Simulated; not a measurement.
**GaCu3 (Pm-3m): frozen displacement of one atom, by script**

Wanted for GaCu3 (Pm-3m): a frozen displacement of one atom.

Computed with an electronic-structure code, driven from Python. Level of theory: DFT PBEsol+D3(BJ) with three-body term, plane waves, PAW.

### Step 1. The structure

It takes space group Pm-3m (No. 221, cubic). Conventional cell: a = 3.645 Å, b = 3.645 Å, c = 3.645 Å, α = 90.00°, β = 90.00°, γ = 90.00°. Around Ga (site symmetry m-3m) lie 12 Cu at 2.58 Å. Cu (site symmetry 4/mmm) has 4 Ga at 2.58 Å and 8 Cu at 2.58 Å as nearest neighbours.

The script holds or builds the structure itself.

### Step 2. The code

The input, push.py:

```python
"""Frozen displacement of one atom in GaCu3."""

import warnings

import dft as az
import numpy as np


def main() -> None:
    warnings.simplefilter("ignore", az.DeckWarning)

    vectors = np.array([
        [3.645395, 0.0, 0.0],
        [0.0, 3.645395, 0.0],
        [0.0, 0.0, 3.645395],
    ])
    system = (
        az.Lattice.of(vectors)
        .atom("Ga", [0.0, 0.0, 0.0])
        .atom("Cu", [0.5, 0.0, 0.5])
        .atom("Cu", [0.5, 0.5, 0.0])
        .atom("Cu", [0.0, 0.5, 0.5])
    )

    inverse = np.linalg.inv(np.array(system.lattice.vectors))
    home = np.array(system.sites[0].position)
    values = np.linspace(-0.02, 0.02, 5)
    energies, pulls = [], []
    for shift in values:
        moved = system.move(0, to=home + shift * inverse[1])
        calculation = (
            moved.calculation()
            .functional("PBEsol", dispersion="d3bjatm")
            .pseudopotentials("paw")
            .basis(31 * az.Ry)
            .kpoints(length=22)  # the mesh must be finer for metals
            .occupations("fermi_dirac", width=0.15)
            .forces()  # minus the gradient of the free energy
        )
        report = calculation.run(threads=1).report
        energies.append(report["free_energy_ev"])
        pulls.append(report["forces_ev_ang"][0][1])

    # the force is minus the slope of the free energy
    print("shift (A)   dE (eV)   force along y (eV/A)")
    for shift, e, f in zip(values, energies, pulls):
        print(f"{shift:8.3f} {e - energies[2]:10.5f} {f:12.4f}")
    print(f"stiffness from energies {2 * np.polyfit(values, energies, 2)[0]:.3f}, from forces {-np.polyfit(values, pulls, 1)[0]:.3f} eV/A^2")


if __name__ == "__main__":
    main()
```

### Step 3. What the engine is handed

The package turns the script's settings into the engine's input (first run):

```yaml
crystal:
  lattice:
    - [3.645395, 0.0, 0.0]
    - [0.0, 3.645395, 0.0]
    - [0.0, 0.0, 3.645395]
  atoms:
    - { symbol: Ga, position: [0.0, -0.00548637390461116, 0.0] }
    - { symbol: Cu, position: [0.5, 0.0, 0.5] }
    - { symbol: Cu, position: [0.5, 0.5, 0.0] }
    - { symbol: Cu, position: [0.0, 0.5, 0.5] }
basis:
  ecutwfc: 421.77648681281397
kpoints:
  mp_grid:
    grid: [6, 6, 6]
hamiltonian:
  xc: pbesol
  dispersion: d3bjatm
  pseudopotentials:
    kind: paw
scf:
  occupations:
    method: fermi_dirac
    width: 0.15
output:
  forces: true
```

### Step 4. The run

Launch:

```bash
python push.py
```

The log of the run:

```text
shift (A)   dE (eV)   force along y (eV/A)
  -0.020    0.00128       0.1281
  -0.010    0.00032       0.0640
   0.000    0.00000       0.0000
   0.010    0.00032      -0.0640
   0.020    0.00128      -0.1281
stiffness from energies 6.405, from forces 6.406 eV/A^2
```

It took 29 s on 1 thread of Arm Neoverse V2, shared host; peak memory 0.43 GiB.

### Step 5. Inputs of later runs

The engine's inputs for some of the other runs:

Run 3, against run 1:

```diff
@@ -7 +7 @@
-    - { symbol: Ga, position: [0.0, -0.00548637390461116, 0.0] }
+    - { symbol: Ga, position: [0.0, 0.0, 0.0] }
```

Run 4, against run 1:

```diff
@@ -7 +7 @@
-    - { symbol: Ga, position: [0.0, -0.00548637390461116, 0.0] }
+    - { symbol: Ga, position: [0.0, 0.0027431869523055798, 0.0] }
```

Run 5, against run 1:

```diff
@@ -7 +7 @@
-    - { symbol: Ga, position: [0.0, -0.00548637390461116, 0.0] }
+    - { symbol: Ga, position: [0.0, 0.00548637390461116, 0.0] }
```

### Step 6. The runs side by side

The 5 runs, in the order started:

```csv
run,shift of atom 1 from run 1 (Å),energy from run 3 (meV/atom),SCF cycles,CPU time (s)
1,0.000,0.32,8,6.9
2,0.010,0.08,7,5.8
3,0.020,0.00,8,2.2
4,0.030,0.08,7,5.9
5,0.040,0.32,8,6.9
```

Energies are free energies F = E - TS of the smeared occupations. 

### Step 7. Outcome

| quantity | value |
| --- | --- |
| runs compared | 5 |
| range of energy | 0.32 meV/atom |
| lowest point, shift of atom 1 from run 1 (Å) | 0.020 |

What this shows: The curvature of the energy gives 6.405 eV/Å² and the slope of the force 6.406 eV/Å², a positive curvature. Reading the output:
- The run is spin-unpolarised.
- For a metal this k-point mesh is coarse: on a finer one energies can move by several to tens of meV an atom and pressures by half a GPa or more, differences at one mesh by less.
- In a metal a curvature from energy changes of a few meV or less hangs on mesh and smearing, in size and even in sign.
- This cell is a computed structure, which may not be the phase found in nature.
- All periodic images of the atom move with it, so the curvature is one diagonal element of the zone-centre force constants and no normal mode; a positive value doesn't exclude soft modes in which several atoms move.
